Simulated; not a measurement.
# YTl: stress in a strained cell

YTl is deformed so: equal xx and yy strain of -2 %. What stress and forces result, by LAPW, PAW and all-electron datasets made for the crystal?

Computed with an electronic-structure code (DFT LDA, scalar-relativistic, unless a step's input says otherwise).

## (1) The structure to begin with

It takes space group Pm-3m (No. 221, cubic). Conventional cell: a = 3.751 Å, b = 3.751 Å, c = 3.751 Å, α = 90.00°, β = 90.00°, γ = 90.00°. Y (site symmetry m-3m) is surrounded by 8 Tl at 3.25 Å. Tl (site symmetry m-3m) is surrounded by 8 Y at 3.25 Å.

Coordinates:

```
CELL_PARAMETERS angstrom
3.75100 0.00000 0.00000
0.00000 3.75100 0.00000
0.00000 0.00000 3.75100
ATOMIC_POSITIONS crystal
Y 0.50000 0.50000 0.50000
Tl 0.00000 0.00000 0.00000
```

Atoms are numbered in the order of the input: Y1, Tl2.

## (2) After the deformation

Space group Pm-3m before, P4/mmm after.

## (3) All-electron LAPW

The input, input.yaml:

```yaml
crystal:
  lattice:
    - [3.67598, 0.0, 0.0]
    - [0.0, 3.67598, 0.0]
    - [0.0, 0.0, 3.751]
  atoms:
    - { symbol: "Y", position: [0.5, 0.5, 0.5] }
    - { symbol: Tl, position: [0.0, 0.0, 0.0] }
kpoints:
  mp_grid: { grid: [11, 11, 11] }
  band_path:
    path:
      - [0.0, 0.0, 0.0]
      - [0.0, 0.5, 0.0]
      - [0.5, 0.5, 0.0]
      - [0.0, 0.0, 0.0]
      - [0.0, 0.0, 0.5]
      - [0.0, 0.5, 0.5]
      - [0.5, 0.5, 0.5]
      - [0.0, 0.0, 0.5]
      - [0.0, 0.5, 0.0]
    npoints: 5
scf:
  occupations: { method: fermi_dirac, width: 0.08 }
hamiltonian:
  xc: lda
  pseudopotentials: { kind: all_electron, lapw: { basis_error: 0.00025 } }
output:
  forces: true
  stress: true
  eigenvalues: true
```

Run with:

```console
$ dft run input.yaml --threads 1 --pin off --max-ram 3072MiB --backend cpu --events-out ev --progress --plain --runs-dir out
```

The log of the run, cut to the lines that bear on the results:

```text
LAPW: plane waves up to 7.324 Å⁻¹, error target 2.5e-4 eV per atom; small_component_spin mean_spin; Y in spheres of 1.538 Å, 27 of its electrons in bands, Dirac shells []; Tl in spheres of 1.667 Å, 35 of its electrons in bands, Dirac shells []
[...]
Pseudopotentials: kind: all_electron
Pseudopotential: Y, LAPW, valence charge 27, Koelling and Harmon's equation, gaussian nucleus
Pseudopotential: Tl, LAPW, valence charge 35, Koelling and Harmon's equation, gaussian nucleus
Functional definition: SPW92
[...]
Crystal: 2 atoms, lattice volume = 50.687 Å³
Basis set: ecut = 204.3965521852865 eV, 341 PW (Γ), exchange–correlation at level 2
Bands: 38, of which v1, the nominal top of the filled ones, is band 31 counted from 1 (30 counted from 0)
Symmetry: 16 space group operations
Space group: P4/mmm (ITA 123), of the structure as read, at distance tolerance 3.7e-5 Å
k-points: 126 of 1331
[...]
SCF iter   1: F=—  HF=-642496.434111 eV  |F-HF|=—  |Δ(HF+E_count)|=         —  Δρ=8.23e-3  dr2=4.03e-2  ethr=6.48e-5  ⟨swp⟩=3.1  Hψ=29861  notcnv=0
[...]
the basis was enlarged: its passes take 216.4 KiB over the memory plan, 1 of 1 planned eigensolver slots
[...]
SCF iter  10: F=-642496.256520 eV  HF=-642496.256520 eV  |F-HF|=2.56e-8  |Δ(HF+E_count)|=   1.18e-8  Δρ=6.55e-6  dr2=3.57e-8  ethr=2.39e-10  ⟨swp⟩=2.0  Hψ=14456  notcnv=0
[...]
NSCF: frozen V_eff on 41 k-points
SCF converged after 10 iterations
Free energy (F): -642496.256520 eV
[...]
E sigma→0 (E₀):  -642496.243550 eV
Entropy (-TS):   -0.025940 eV (-12.970 meV/atom)
Fermi energy:    16.285021 eV
[...]
--- Forces (eV/Å), atoms counted from 1 ---
  atom   1  Y     -0.00000000     0.00000000     0.00000000
  atom   2  Tl     0.00000000     0.00000000     0.00000000
[...]
--- Stress (GPa, compression-positive) ---
       -0.386583       0.000000       0.000000
        0.000000      -0.386583       0.000000
        0.000000       0.000000      -0.678023
  P = ⅓ Tr σ = -0.4837 GPa (-4.837 kbar)
--- Band table (eV; the first three rows and the last of 126) ---
[...]
```

Run time: 52 s. Hardware: 1 thread of Arm Neoverse V2, shared host; peak memory 0.62 GiB.

This run gives: pressure -0.48 GPa; no gap.

## (4) Frozen-core PAW

The input, input.yaml:

```yaml
crystal:
  lattice:
    - [3.67598, 0.0, 0.0]
    - [0.0, 3.67598, 0.0]
    - [0.0, 0.0, 3.751]
  atoms:
    - { symbol: "Y", position: [0.5, 0.5, 0.5] }
    - { symbol: Tl, position: [0.0, 0.0, 0.0] }
kpoints:
  mp_grid: { grid: [11, 11, 11] }
scf:
  occupations: { method: fermi_dirac, width: 0.08 }
hamiltonian:
  xc: lda
  pseudopotentials: { kind: paw }
output:
  forces: true
  stress: true
  eigenvalues: true
  efg: { contact_densities: true }
```

Run with:

```console
$ dft run input.yaml --threads 1 --pin off --max-ram 3072MiB --backend cpu --events-out ev --progress --plain --runs-dir out
```

The log of the run, cut to the lines that bear on the results:

```text
Y, Tl: output.efg is read without spin–orbit coupling, which moves field gradients at and beside such atoms by some per cent and up to a factor of two; PAW files take it under magnetization.noncollinear and magnetization.spin_orbit
[...]
Pseudopotentials: kind: paw
Pseudopotential: Y, paw, valence charge 11, recommended cutoff 420 eV (normal)
Pseudopotential: Tl, paw, valence charge 13, recommended cutoff 420 eV (normal)
[... 1 set-up line as earlier in the session ...]
[...]
Crystal: 2 atoms, lattice volume = 50.687 Å³
Basis set: ecut = 420 eV, 989 PW (Γ)
Bands: 16, of which v1, the nominal top of the filled ones, is band 12 counted from 1 (11 counted from 0)
[... 2 set-up lines as earlier in the session ...]
k-points: 126 of 1331
[...]
--- Forces (eV/Å), atoms counted from 1 ---
  atom   1  Y      0.00000000     0.00000000     0.00000000
  atom   2  Tl     0.00000000     0.00000000     0.00000000
[...]
--- Stress (GPa, compression-positive) ---
       -0.399263       0.000000       0.000000
        0.000000      -0.399263       0.000000
        0.000000       0.000000      -0.689696
  P = ⅓ Tr σ = -0.4961 GPa (-4.961 kbar)
--- PAW observables at the nuclei: V_zz in 10²¹ V/m², potentials from the cell's mean, atoms counted from 1 ---
  atom   1  Y  V_zz =    +0.151149   η = 0.0000   by run symmetry: allowed
            electrostatic potential = -5720.153893 V   contact ρ = 441927.522869 e/Å³
  atom   2  Tl V_zz =    -1.810603   η = 0.0000   by run symmetry: allowed
            electrostatic potential = -17136.341533 V   contact ρ = 15225039.171551 e/Å³
--- Band table (eV; the first three rows and the last of 126) ---
  k-point 0: bands = ["-30.4073", "-10.3905", "-10.3614", "-10.3614", "0.5882", "0.6067", "0.8714", "0.8714", "0.8868", "3.1214", "12.2359", "12.2402", "15.3169", "15.7100", "15.7100", "15.9981"]
[...]
```

Run time: 6.2 s. Hardware: 1 thread of Arm Neoverse V2, shared host; peak memory 0.43 GiB.

Result: pressure -0.50 GPa; no gap; Vzz Y1 0.15 (η = 0.00), Tl2 -1.81 (η = 0.00) (10²¹ V/m²).

## (5) Datasets made for this crystal

input.yaml, as its differences from that of step 4:

```diff
@@ -14,3 +14,3 @@
   xc: lda
-  pseudopotentials: { kind: paw }
+  pseudopotentials: { kind: all_electron, datasets: crystal }
 output:
```

Run with:

```console
$ dft run input.yaml --threads 1 --pin off --max-ram 3072MiB --backend cpu --events-out ev --progress --plain --runs-dir out
```

The log of the run, cut to the lines that bear on the results:

```text
[...]
Y, Tl: output.efg is read without spin–orbit coupling, which moves field gradients at and beside such atoms by some per cent and up to a factor of two; PAW files take it under magnetization.noncollinear and magnetization.spin_orbit
[...]
[... 1 set-up line as earlier in the session ...]
Pseudopotential: Y, paw, valence charge 11, recommended cutoff 260 eV (normal), Koelling and Harmon's equation, gaussian nucleus
Pseudopotential: Tl, paw, valence charge 13, recommended cutoff 260 eV (normal), Koelling and Harmon's equation, gaussian nucleus
[... 1 set-up line as earlier in the session ...]
[...]
Crystal: 2 atoms, lattice volume = 50.687 Å³
Basis set: ecut = 260 eV, 461 PW (Γ)
Bands: 16, of which v1, the nominal top of the filled ones, is band 12 counted from 1 (11 counted from 0)
[... 2 set-up lines as earlier in the session ...]
[...]
--- Forces (eV/Å), atoms counted from 1 ---
  atom   1  Y      0.00000000     0.00000000     0.00000000
  atom   2  Tl    -0.00000000     0.00000000     0.00000000
[...]
--- Stress (GPa, compression-positive) ---
       -0.387106       0.000000       0.000000
        0.000000      -0.387106       0.000000
        0.000000       0.000000      -0.678322
  P = ⅓ Tr σ = -0.4842 GPa (-4.842 kbar)
--- PAW observables at the nuclei: V_zz in 10²¹ V/m², potentials from the cell's mean, atoms counted from 1 ---
  atom   1  Y  V_zz =    +0.152776   η = 0.0000   by run symmetry: allowed
            electrostatic potential = -5716.007586 V   contact ρ = 441987.653829 e/Å³
  atom   2  Tl V_zz =    -1.779794   η = 0.0000   by run symmetry: allowed
            electrostatic potential = -17129.855668 V   contact ρ = 15214536.929104 e/Å³
--- Band table (eV; the first three rows and the last of 126) ---
  k-point 0: bands = ["-26.5073", "-6.4880", "-6.4589", "-6.4589", "4.4927", "4.5111", "4.7774", "4.7774", "4.7929", "7.0216", "16.1357", "16.1401", "19.2164", "19.6095", "19.6095"]
[...]
```

Wall time 10 s (1 thread of Arm Neoverse V2, shared host); peak memory 0.52 GiB.

In short: pressure -0.48 GPa; no gap; Vzz Y1 0.15 (η = 0.00), Tl2 -1.78 (η = 0.00) (10²¹ V/m²).

## (6) Stress and forces compared

Stress (GPa, compression positive):

```csv
method,xx,yy,zz,yz,xz,xy
LAPW,-0.39,-0.39,-0.68,0.00,0.00,0.00
PAW,-0.40,-0.40,-0.69,0.00,0.00,0.00
crystal datasets,-0.39,-0.39,-0.68,0.00,0.00,0.00
```

```
          method  pressure (GPa)  Vzz Y1 (10²¹ V/m²)  Vzz Tl2 (10²¹ V/m²)  SCF cycles, all passes
            LAPW           -0.48                   –                    –                      10
             PAW           -0.50                0.15                -1.81                       6
crystal datasets           -0.48                0.15                -1.78                       8
```

## (7) Results

| quantity | value |
| --- | --- |
| pressure | LAPW -0.48, PAW -0.50, crystal datasets -0.48 GPa |
| largest shear or deviatoric stress (LAPW) | 0.19 GPa |

**Reading.** The largest part of the stress beyond the pressure is 0.19 GPa in size, in the zz component; the atoms are carried along and not relaxed. No run of the undeformed cell stands beside it, so the pressure holds what the given cell had before the change. PAW: stress within 0.01 GPa of LAPW. Crystal datasets: stress within 0.01 GPa of LAPW. Spin-orbit coupling is left out, though the cell holds Tl; in elements this heavy it can shift bands and gaps by tenths of an eV.
